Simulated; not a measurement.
**CsLiMoO4: the cell at several levels of theory**

Aim: relax CsLiMoO4 in the database structure with PBE and r2SCAN and see how far the functionals disagree on the cell.

Program: an electronic-structure code. PAW datasets, plane waves, zero pressure. Spin-unpolarised throughout; all numbers are computed.

## (1) The structure to begin with

It is cubic, F-43m (No. 216); a = 8.392 Å in the conventional setting, 21.11 Å³ an atom. Around Cs lie 12 O at 3.49 Å and 4 Li at 3.63 Å; around Li lie 4 O at 1.87 Å; around Mo lie 4 O at 1.76 Å; around O lie 1 Mo at 1.76 Å and 1 Li at 1.87 Å.

As a file:

```cif
data_structure
_symmetry_space_group_name_H-M 'P 1'
_symmetry_Int_Tables_number 1
_cell_length_a 5.9341
_cell_length_b 5.9341
_cell_length_c 5.9341
_cell_angle_alpha 60.000
_cell_angle_beta 60.000
_cell_angle_gamma 60.000
_cell_volume 147.76
loop_
_atom_site_label
_atom_site_type_symbol
_atom_site_fract_x
_atom_site_fract_y
_atom_site_fract_z
_atom_site_occupancy
Cs1 Cs 0.75000 0.75000 0.75000 1
Li1 Li 0.50000 0.50000 0.50000 1
Mo1 Mo 0.25000 0.25000 0.25000 1
O1 O 0.88637 0.37121 0.37121 1
O2 O 0.37121 0.37121 0.88637 1
O3 O 0.37121 0.88637 0.37121 1
O4 O 0.37121 0.37121 0.37121 1
```

## (2) Relaxing with PBE

Contents of input.yaml:

```yaml
crystal:
  lattice:
    - [0.0, 4.19603097, 4.19603097]
    - [4.19603097, 0.0, 4.19603097]
    - [4.19603097, 4.19603097, 0.0]
  atoms:
    - { symbol: Cs, position: [0.75, 0.75, 0.75] }
    - { symbol: Li, position: [0.5, 0.5, 0.5] }
    - { symbol: Mo, position: [0.25, 0.25, 0.25] }
    - { symbol: O, position: [0.88636748, 0.37121084, 0.37121084] }
    - { symbol: O, position: [0.37121084, 0.37121084, 0.88636748] }
    - { symbol: O, position: [0.37121084, 0.88636748, 0.37121084] }
    - { symbol: O, position: [0.37121084, 0.37121084, 0.37121084] }
kpoints:
  mp_grid: { grid: [6, 6, 6] }
hamiltonian:
  xc: pbe
scf:
  occupations: { method: fermi_dirac, width: 0.02 }
relax:
  f_tol: 0.005
  cell: {}
```

Launch:

```console
> dft run input.yaml --threads 4 --pin off --max-ram 5529MiB --backend cpu --events-out ev --progress --plain --runs-dir out
```

Log:

```text
Warning: RAYON_NUM_THREADS=4 ignored (pool sized by the plan → 4); use --threads N
Engine: dft, aarch64-unknown-linux-gnu
Pseudopotentials: kind: paw
Pseudopotential: Cs, paw, valence charge 9, recommended cutoff 420 eV (normal), Cs.paw
Pseudopotential: Li, paw, valence charge 3, recommended cutoff 420 eV (normal), Li.paw
Pseudopotential: Mo, paw, valence charge 14, recommended cutoff 420 eV (normal), Mo.paw
Pseudopotential: O, paw, valence charge 6, recommended cutoff 420 eV (normal), O.paw
Functional definition: PBE
  parameter kappa = 0.804
  parameter beta = 0.06672455060314922
  exchange = pbe_x(kappa = kappa, mu = beta*pi^2/3)
  correlation = pbe_c(beta = beta)
Crystal: 7 atoms, lattice volume = 147.756 Å³
Basis set: ecut = 420 eV, 2891 PW (Γ), exchange–correlation on 80×80×80 points (8 copies of the dense FFT grid, shifted against one another)
Bands: 32, of which v1, the nominal top of the filled ones, is band 25 counted from 1 (24 counted from 0)
Symmetry: 24 space group operations
Space group: F-43m (ITA 216), of the structure as read, at distance tolerance 5.3e-5 Å
k-points: 16 of 216 (time reversal used)
Non-local potential: Cs, projectors of the file, l = 0: 3, l = 1: 2, l = 2: 2, l = 3: 2
Non-local potential: Li, projectors of the file, l = 0: 3, l = 1: 2, l = 2: 1
Non-local potential: Mo, projectors of the file, l = 0: 3, l = 1: 2, l = 2: 2, l = 3: 1
Non-local potential: O, projectors of the file, l = 0: 2, l = 1: 2, l = 2: 1
PAW form: soft (Blöchl's): semilocal exchange-correlation on the pseudo side does not see the compensation charge
PAW one-centre angular grid: Cs, 194 points (default); XC on 64 Gauss nodes
PAW one-centre angular grid: Li, 110 points (default); XC on 64 Gauss nodes
PAW one-centre angular grid: Mo, 590 points (default); XC on 64 Gauss nodes
PAW one-centre angular grid: O, 110 points (default); XC on 64 Gauss nodes
Initial density: superposition of atomic densities (neutral atoms: chi_scale 0, normalization atom), corrected by the library's trained network
Initial wavefunctions: pseudopotential atomic-orbital guess
Functional: x = pbe(κ = 0.804, μ = 0.2195149727645171), c = pbe(β = 0.06672455060314922)
SCF iter   1: F=—  HF=-13106.729823 eV  |F-HF|=—  |Δ(HF+E_count)|=         —  Δρ=1.29e-3  dr2=1.91e-3  ethr=1.77e-3  ⟨swp⟩=6.4  Hψ=2302  notcnv=0
preconditioner: auto → Resta (q_TF=auto, 2.278 Å⁻¹)  ε∞=3.5  [insulator: Δε(μ)=4.495 eV  Ē_g=12.158 eV  σ=0.020 eV  W_gap=1.00  n_scr=26 (ndim 8)  ℏωp=19.3 eV  f_vac=0.200  D(μ)=0.00/eV (n_scr^D=0)  ε∞_Penn≈3.5]
SCF iter   2: F=—  HF=-13106.731982 eV  |F-HF|=—  |Δ(HF+E_count)|=   2.16e-3  Δρ=7.34e-4  dr2=9.56e-4  ethr=3.81e-6  ⟨swp⟩=2.0  Hψ=1104  notcnv=0  defer=16
SCF iter   3: F=—  HF=-13106.732487 eV  |F-HF|=—  |Δ(HF+E_count)|=   5.06e-4  Δρ=4.18e-4  dr2=2.51e-4  ethr=1.91e-6  ⟨swp⟩=2.1  Hψ=746  notcnv=0  defer=16
SCF iter   4: F=—  HF=-13106.733121 eV  |F-HF|=—  |Δ(HF+E_count)|=   6.34e-4  Δρ=1.45e-4  dr2=4.94e-5  ethr=5.02e-7  ⟨swp⟩=2.0  Hψ=794  notcnv=0  defer=16
SCF iter   5: F=—  HF=-13106.733497 eV  |F-HF|=—  |Δ(HF+E_count)|=   3.76e-4  Δρ=3.84e-5  dr2=5.23e-6  ethr=9.89e-8  ⟨swp⟩=2.0  Hψ=791  notcnv=0  defer=16
SCF iter   6: F=—  HF=-13106.733494 eV  |F-HF|=—  |Δ(HF+E_count)|=   3.53e-6  Δρ=1.21e-5  dr2=2.17e-7  ethr=1.05e-8  ⟨swp⟩=2.0  Hψ=775  notcnv=0  defer=16
SCF iter   7: F=-13106.733493 eV  HF=-13106.733493 eV  |F-HF|=6.73e-9  |Δ(HF+E_count)|=   1.09e-7  Δρ=3.41e-6  dr2=1.76e-8  ethr=2.00e-10  ⟨swp⟩=4.0  Hψ=1664  notcnv=0
SCF 1 converged in 7 iterations: F = -13106.733493 eV  dr2 = 1.76e-8
relax step   1: F+E_penalty+E_count = -13106.73349341 eV  Δ(F+E_penalty+E_count) = +0.000e0 eV  max|allowed force component| = 2.365e-1 eV/Å  Δτ_max = 0.0000 Å  P = +2.456 GPa  Ω = 147.756 Å³  (7 SCF iters, dr2 threshold 1.00e-7 eV, accepted)
Crystal: 7 atoms, lattice volume = 151.123 Å³
Initial density: handed on by an earlier stage of this run
Initial wavefunctions: those handed on with the density
iter 1 solved again at ethr=3.45e-5 eV; its pass at ethr=3.10e-3 eV (dr2=1.73e-2 eV) is discarded
SCF iter   1: F=—  HF=-13106.760745 eV  |F-HF|=—  |Δ(HF+E_count)|=         —  Δρ=3.20e-3  dr2=1.74e-2  ethr=3.45e-5  ⟨swp⟩=1.9  Hψ=2428  notcnv=0
preconditioner: auto → Resta (q_TF=auto, 2.269 Å⁻¹)  ε∞=3.5  [insulator: Δε(μ)=4.353 eV  Ē_g=12.012 eV  σ=0.020 eV  W_gap=1.00  n_scr=26 (ndim 8)  ℏωp=19.1 eV  f_vac=0.210  D(μ)=0.00/eV (n_scr^D=0)  ε∞_Penn≈3.5]
SCF iter   2: F=—  HF=-13106.758625 eV  |F-HF|=—  |Δ(HF+E_count)|=   2.12e-3  Δρ=2.13e-3  dr2=7.26e-3  ethr=3.45e-5  ⟨swp⟩=2.1  Hψ=908  notcnv=0
SCF iter   3: F=—  HF=-13106.757396 eV  |F-HF|=—  |Δ(HF+E_count)|=   1.23e-3  Δρ=6.01e-4  dr2=7.36e-4  ethr=1.45e-5  ⟨swp⟩=2.1  Hψ=799  notcnv=0
SCF iter   4: F=—  HF=-13106.757167 eV  |F-HF|=—  |Δ(HF+E_count)|=   2.29e-4  Δρ=1.32e-4  dr2=7.83e-5  ethr=1.47e-6  ⟨swp⟩=2.6  Hψ=835  notcnv=0
SCF iter   5: F=—  HF=-13106.757431 eV  |F-HF|=—  |Δ(HF+E_count)|=   2.64e-4  Δρ=5.05e-5  dr2=7.69e-6  ethr=1.57e-7  ⟨swp⟩=2.9  Hψ=934  notcnv=0
SCF iter   6: F=-13106.757422 eV  HF=-13106.757423 eV  |F-HF|=5.64e-7  |Δ(HF+E_count)|=   7.96e-6  Δρ=1.08e-5  dr2=2.95e-7  ethr=1.40e-9  ⟨swp⟩=3.0  Hψ=2047  notcnv=0
SCF 2 converged in 6 iterations: F = -13106.757422 eV  dr2 = 2.95e-7
relax step   2: F+E_penalty+E_count = -13106.75742228 eV  Δ(F+E_penalty+E_count) = -2.393e-2 eV  max|allowed force component| = 4.284e-2 eV/Å  Δτ_max = 0.0011 Å  P = +0.559 GPa  Ω = 151.123 Å³  energy of the carried Pulay correction = -6.684e-3 eV  (6 SCF iters, dr2 threshold 7.00e-7 eV, accepted)
Crystal: 7 atoms, lattice volume = 153.681 Å³
Basis set: ecut = 420 eV, 2975 PW (Γ), exchange–correlation on 80×80×80 points (8 copies of the dense FFT grid, shifted against one another)
iter 1 solved again at ethr=1.91e-5 eV; its pass at ethr=3.10e-3 eV (dr2=9.53e-3 eV) is discarded
SCF iter   1: F=—  HF=-13106.760252 eV  |F-HF|=—  |Δ(HF+E_count)|=         —  Δρ=1.88e-3  dr2=9.59e-3  ethr=1.91e-5  ⟨swp⟩=1.8  Hψ=2412  notcnv=0
preconditioner: auto → Resta (q_TF=auto, 2.263 Å⁻¹)  ε∞=3.5  [insulator: Δε(μ)=4.362 eV  Ē_g=11.998 eV  σ=0.020 eV  W_gap=1.00  n_scr=26 (ndim 8)  ℏωp=18.9 eV  f_vac=0.213  D(μ)=0.00/eV (n_scr^D=0)  ε∞_Penn≈3.5]
SCF iter   2: F=—  HF=-13106.759089 eV  |F-HF|=—  |Δ(HF+E_count)|=   1.16e-3  Δρ=1.53e-3  dr2=3.51e-3  ethr=1.91e-5  ⟨swp⟩=2.0  Hψ=813  notcnv=0
SCF iter   3: F=—  HF=-13106.758457 eV  |F-HF|=—  |Δ(HF+E_count)|=   6.33e-4  Δρ=4.32e-4  dr2=4.57e-4  ethr=7.02e-6  ⟨swp⟩=2.0  Hψ=778  notcnv=0
SCF iter   4: F=—  HF=-13106.758583 eV  |F-HF|=—  |Δ(HF+E_count)|=   1.26e-4  Δρ=7.86e-5  dr2=3.11e-5  ethr=9.15e-7  ⟨swp⟩=2.8  Hψ=901  notcnv=0
SCF iter   5: F=—  HF=-13106.758565 eV  |F-HF|=—  |Δ(HF+E_count)|=   1.80e-5  Δρ=2.54e-5  dr2=2.46e-6  ethr=6.23e-8  ⟨swp⟩=2.4  Hψ=731  notcnv=0
SCF iter   6: F=-13106.758562 eV  HF=-13106.758562 eV  |F-HF|=3.32e-7  |Δ(HF+E_count)|=   2.37e-6  Δρ=1.04e-5  dr2=2.04e-7  ethr=1.40e-9  ⟨swp⟩=4.0  Hψ=1692  notcnv=0
SCF 3 converged in 6 iterations: F = -13106.758562 eV  dr2 = 2.04e-7
relax step   3: F+E_penalty+E_count = -13106.75856187 eV  Δ(F+E_penalty+E_count) = -1.140e-3 eV  max|allowed force component| = 3.925e-3 eV/Å  Δτ_max = 0.0090 Å  P = +0.034 GPa  Ω = 153.681 Å³  energy of the carried Pulay correction = -1.166e-2 eV  (6 SCF iters, dr2 threshold 7.00e-7 eV, accepted)
Basis set: ecut = 420 eV, 2975 PW (Γ), exchange–correlation on 90×90×90 points (8 copies of the dense FFT grid, shifted against one another)
Initial wavefunctions: pseudopotential atomic-orbital guess (no wavefunctions were taken with the density)
iter 1 solved again at ethr=2.29e-7 eV; its pass at ethr=3.10e-3 eV (dr2=1.15e-4 eV) is discarded
SCF iter   1: F=—  HF=-13106.771955 eV  |F-HF|=—  |Δ(HF+E_count)|=         —  Δρ=3.04e-4  dr2=2.04e-5  ethr=2.29e-7  ⟨swp⟩=3.0  Hψ=3650  notcnv=0
preconditioner: auto → Resta (q_TF=auto, 2.263 Å⁻¹)  ε∞=3.5  [insulator: Δε(μ)=4.395 eV  Ē_g=12.018 eV  σ=0.020 eV  W_gap=1.00  n_scr=26 (ndim 8)  ℏωp=18.9 eV  f_vac=0.209  D(μ)=0.00/eV (n_scr^D=0)  ε∞_Penn≈3.5]
SCF iter   2: F=—  HF=-13106.772851 eV  |F-HF|=—  |Δ(HF+E_count)|=   8.96e-4  Δρ=1.49e-4  dr2=9.66e-6  ethr=4.08e-8  ⟨swp⟩=2.0  Hψ=928  notcnv=0
SCF iter   3: F=—  HF=-13106.773127 eV  |F-HF|=—  |Δ(HF+E_count)|=   2.76e-4  Δρ=7.91e-5  dr2=3.24e-6  ethr=1.93e-8  ⟨swp⟩=2.0  Hψ=836  notcnv=0
SCF iter   4: F=—  HF=-13106.773315 eV  |F-HF|=—  |Δ(HF+E_count)|=   1.88e-4  Δρ=1.26e-5  dr2=4.24e-8  ethr=6.48e-9  ⟨swp⟩=2.0  Hψ=811  notcnv=0
SCF iter   5: F=—  HF=-13106.773317 eV  |F-HF|=—  |Δ(HF+E_count)|=   2.06e-6  Δρ=1.64e-6  dr2=1.51e-9  ethr=8.48e-11  ⟨swp⟩=2.0  Hψ=816  notcnv=0
SCF iter   6: F=—  HF=-13106.773317 eV  |F-HF|=—  |Δ(HF+E_count)|=   7.25e-9  Δρ=4.64e-7  dr2=2.92e-10  ethr=3.02e-12  ⟨swp⟩=2.0  Hψ=806  notcnv=0
SCF iter   7: F=-13106.773317 eV  HF=-13106.773317 eV  |F-HF|=0.00e0  |Δ(HF+E_count)|=  1.00e-10  Δρ=6.97e-8  dr2=8.32e-12  ethr=1.00e-12  ⟨swp⟩=4.0  Hψ=1680  notcnv=0
SCF 4 converged in 7 iterations: F = -13106.773317 eV  dr2 = 8.32e-12
relax step   4: F+E_penalty+E_count = -13106.77331736 eV  Δ(F+E_penalty+E_count) = -1.476e-2 eV  max|allowed force component| = 3.423e-3 eV/Å  Δτ_max = 0.0000 Å  P = +0.200 GPa  Ω = 153.681 Å³  stress off target by 2.00e-1 GPa  SCF on the basis re-selected at this cell (its energy is not comparable with the rows above)  (7 SCF iters)
basis re-selected at this cell: Δ(F+E_penalty+E_count) = -1.476e-2 eV, ΔP = +0.166 GPa vs the last step (what re-selecting the basis moved, of the pressure what is left beyond the Pulay correction that the steps carried, after the strain that the cell walked since its last selection, with what the two solves' SCF thresholds leave and, on support functions, any second-order correction that the steps lacked; it is no measure of the basis error at this ecutwfc). The dense FFT grid was sized anew with the basis: this SCF ran on 45×45×45 points, the steps before it on 40×40×40, so part of this shift can come from that change (see relax.cell in the input reference). This SCF's stress stands 2.00e-1 GPa from its target on what of the cell is left free (relax.cell.stress_tol is 5.00e-2 GPa) and its largest allowed force component is 3.42e-3 eV/Å (relax.f_tol is 5.00e-3 eV/Å): not within both, so this SCF does not close the relaxation
Crystal: 7 atoms, lattice volume = 154.523 Å³
iter 1 solved again at ethr=2.21e-6 eV; its pass at ethr=3.10e-3 eV (dr2=1.10e-3 eV) is discarded
SCF iter   1: F=—  HF=-13106.772428 eV  |F-HF|=—  |Δ(HF+E_count)|=         —  Δρ=6.09e-4  dr2=9.84e-4  ethr=2.21e-6  ⟨swp⟩=3.0  Hψ=2352  notcnv=0
preconditioner: auto → Resta (q_TF=auto, 2.261 Å⁻¹)  ε∞=3.5  [insulator: Δε(μ)=4.382 eV  Ē_g=12.007 eV  σ=0.020 eV  W_gap=1.00  n_scr=26 (ndim 8)  ℏωp=18.9 eV  f_vac=0.210  D(μ)=0.00/eV (n_scr^D=0)  ε∞_Penn≈3.5]
SCF iter   2: F=—  HF=-13106.772306 eV  |F-HF|=—  |Δ(HF+E_count)|=   1.21e-4  Δρ=5.00e-4  dr2=3.79e-4  ethr=1.97e-6  ⟨swp⟩=2.0  Hψ=704  notcnv=0
SCF iter   3: F=—  HF=-13106.772239 eV  |F-HF|=—  |Δ(HF+E_count)|=   6.70e-5  Δρ=1.38e-4  dr2=4.76e-5  ethr=7.57e-7  ⟨swp⟩=2.1  Hψ=673  notcnv=0
SCF iter   4: F=—  HF=-13106.772283 eV  |F-HF|=—  |Δ(HF+E_count)|=   4.34e-5  Δρ=2.75e-5  dr2=3.20e-6  ethr=9.52e-8  ⟨swp⟩=2.4  Hψ=852  notcnv=0
SCF iter   5: F=—  HF=-13106.772281 eV  |F-HF|=—  |Δ(HF+E_count)|=   1.50e-6  Δρ=9.66e-6  dr2=2.75e-7  ethr=6.40e-9  ⟨swp⟩=2.3  Hψ=766  notcnv=0
SCF iter   6: F=-13106.772281 eV  HF=-13106.772281 eV  |F-HF|=3.06e-8  |Δ(HF+E_count)|=   2.35e-7  Δρ=2.56e-6  dr2=1.59e-8  ethr=2.01e-10  ⟨swp⟩=4.0  Hψ=1696  notcnv=0
SCF 5 converged in 6 iterations: F = -13106.772281 eV  dr2 = 1.59e-8
relax step   5: F+E_penalty+E_count = -13106.77228091 eV  Δ(F+E_penalty+E_count) = +1.036e-3 eV  max|allowed force component| = 3.205e-4 eV/Å  Δτ_max = 0.0026 Å  P = +0.025 GPa  Ω = 154.523 Å³  energy of the carried Pulay correction = -1.660e-3 eV  (6 SCF iters, dr2 threshold 1.00e-7 eV, accepted)
iter 1 solved again at ethr=1.51e-7 eV; its pass at ethr=3.10e-3 eV (dr2=7.56e-5 eV) is discarded
SCF iter   1: F=—  HF=-13106.773572 eV  |F-HF|=—  |Δ(HF+E_count)|=         —  Δρ=4.61e-5  dr2=2.88e-7  ethr=1.51e-7  ⟨swp⟩=3.1  Hψ=3667  notcnv=0
preconditioner: auto → Resta (q_TF=auto, 2.261 Å⁻¹)  ε∞=3.5  [insulator: Δε(μ)=4.392 eV  Ē_g=12.014 eV  σ=0.020 eV  W_gap=1.00  n_scr=26 (ndim 8)  ℏωp=18.9 eV  f_vac=0.209  D(μ)=0.00/eV (n_scr^D=0)  ε∞_Penn≈3.5]
SCF iter   2: F=—  HF=-13106.773720 eV  |F-HF|=—  |Δ(HF+E_count)|=   1.49e-4  Δρ=2.31e-5  dr2=1.22e-7  ethr=5.76e-10  ⟨swp⟩=2.9  Hψ=1020  notcnv=0
SCF iter   3: F=—  HF=-13106.773751 eV  |F-HF|=—  |Δ(HF+E_count)|=   3.08e-5  Δρ=1.11e-5  dr2=5.25e-8  ethr=2.43e-10  ⟨swp⟩=2.0  Hψ=735  notcnv=0
SCF iter   4: F=—  HF=-13106.773758 eV  |F-HF|=—  |Δ(HF+E_count)|=   7.19e-6  Δρ=1.90e-6  dr2=1.40e-9  ethr=1.05e-10  ⟨swp⟩=2.0  Hψ=694  notcnv=0
SCF iter   5: F=—  HF=-13106.773758 eV  |F-HF|=—  |Δ(HF+E_count)|=   1.89e-7  Δρ=3.27e-7  dr2=2.08e-10  ethr=2.79e-12  ⟨swp⟩=2.0  Hψ=792  notcnv=0
SCF iter   6: F=-13106.773758 eV  HF=-13106.773758 eV  |F-HF|=1.82e-11  |Δ(HF+E_count)|=   2.31e-9  Δρ=1.50e-7  dr2=2.48e-11  ethr=1.00e-12  ⟨swp⟩=4.0  Hψ=1685  notcnv=0
SCF 6 converged in 6 iterations: F = -13106.773758 eV  dr2 = 2.48e-11
relax step   6: F+E_penalty+E_count = -13106.77375838 eV  Δ(F+E_penalty+E_count) = -1.477e-3 eV  max|allowed force component| = 2.769e-4 eV/Å  Δτ_max = 0.0000 Å  P = +0.033 GPa  Ω = 154.523 Å³  stress off target by 3.32e-2 GPa  SCF on the basis re-selected at this cell (its energy is not comparable with the rows above)  (6 SCF iters)
basis re-selected at this cell: Δ(F+E_penalty+E_count) = -1.477e-3 eV, ΔP = +0.008 GPa vs the last step (what re-selecting the basis moved, of the pressure what is left beyond the Pulay correction that the steps carried, after the strain that the cell walked since its last selection, with what the two solves' SCF thresholds leave and, on support functions, any second-order correction that the steps lacked; it is no measure of the basis error at this ecutwfc). This SCF's stress stands 3.32e-2 GPa from its target on what of the cell is left free (relax.cell.stress_tol is 5.00e-2 GPa) and its largest allowed force component is 2.77e-4 eV/Å (relax.f_tol is 5.00e-3 eV/Å): within both
SCF converged after 6 iterations
Free energy (F): -13106.773758 eV
Harris-Foulkes:  -13106.773758 eV  (|F-HF|=1.82e-11)
Internal energy: -13106.773758 eV  (E = F + TS)
E sigma→0 (E₀):  -13106.773758 eV
Fermi energy:    3.975617 eV
--- Per-component energies (eV) ---
  E_band       = -564.121138
  E_kinetic    = 1300.367442
  E_local      = -4890.848206  (includes V_loc(G=0)·N_el)
  E_nonlocal   = 329.493431
  E_hartree    = 1879.230351
  E_xc         = -662.307635
  E_vxc        = -743.471022  (∫ρ·V_xc dr)
  E_paw        = -8919.572353  (= ΣΔE_a)
  E_vpaw       = -318.133218  (= ΣTr[D̂ρ^β])
  E_aug_tail   = 0.009831  (compensation charges beyond the density's cutoff)
  E_ewald      = -2143.146620
  E_smearing   = -0.000000  (= −TS)
  E_closure    = 0.000000  (closes the sum)
  Σ components = -13106.773758   (vs F -13106.773758, Δ=0.00e0)
--- Forces (eV/Å), atoms counted from 1 ---
  atom   1  Cs    -0.00000000     0.00000000     0.00000000
  atom   2  Li     0.00000000    -0.00000000    -0.00000000
  atom   3  Mo     0.00000000    -0.00000000    -0.00000000
  atom   4  O     -0.00027688     0.00027688     0.00027688
  atom   5  O      0.00027688     0.00027688    -0.00027688
  atom   6  O      0.00027688    -0.00027688     0.00027688
  atom   7  O     -0.00027688    -0.00027688    -0.00027688
  max |Σ_I F_I| component: 2.34e-16 eV/Å
--- Stress (GPa, compression-positive) ---
        0.033211      -0.000000      -0.000000
       -0.000000       0.033211       0.000000
       -0.000000       0.000000       0.033211
  P = ⅓ Tr σ = 0.0332 GPa (0.332 kbar)
--- Relaxed structure (4 steps of the walk, 4 accepted, 2 SCFs on fresh bases) ---
  F+E_penalty+E_count = -13106.77375838 eV   max|allowed force component| = 2.769e-4 eV/Å   (the final SCF, on the basis selected at the relaxed cell)
  cell:  # Å, volume = 154.5230 Å³
    - [1.0063359764968792e-33, 4.259131272880106, 4.259131272880106]
    - [4.259131272880106, -6.33099975087277e-33, 4.259131272880106]
    - [4.259131272880106, 4.259131272880106, -1.5286116098686778e-34]
  atoms:
    - { symbol: Cs, position: [0.7499999999999999, 0.7499999999999999, 0.7499999999999999] }
    - { symbol: Li, position: [0.49999999999999994, 0.49999999999999994, 0.49999999999999994] }
    - { symbol: Mo, position: [0.24999999999999997, 0.24999999999999997, 0.24999999999999997] }
    - { symbol: O, position: [0.8889845194570893, 0.3703384935143035, 0.3703384935143035] }
    - { symbol: O, position: [0.3703384935143035, 0.3703384935143035, 0.8889845194570893] }
    - { symbol: O, position: [0.3703384935143035, 0.8889845194570893, 0.3703384935143035] }
    - { symbol: O, position: [0.3703384935143035, 0.3703384935143035, 0.3703384935143035] }
```

Run time: 12 s. Hardware: 4 threads of Arm Neoverse V1, shared host; peak memory 0.49 GiB.

The steps:

```csv
step,energy change (meV/atom),largest force (eV/Å),pressure (GPa),volume (Å³/atom)
1,0.0,0.2365,2.46,21.108
2,-3.4,0.0428,0.56,21.589
3,-3.6,0.0039,0.03,21.954
4,-5.7,0.0034,0.20,21.954
5,-5.5,0.0003,0.03,22.075
6,-5.8,0.0003,0.03,22.075
```

Steps 4, 6 solve the same cell on a plane-wave basis chosen anew, so the energy can jump there without a move.

The table lists every geometry solved, with passes on a fresh basis, whose energies don't compare exactly with the rows above.

|  | before | after | change |
| --- | --- | --- | --- |
| a (Å) | 8.392 | 8.518 | +1.50 % |
| volume (Å³/atom) | 21.108 | 22.075 | +4.58 % |
| shortest distance (Å) | 1.762 | 1.775 | +0.77 % |
| space group | F-43m | F-43m | same |

[end of part 1 of 2]
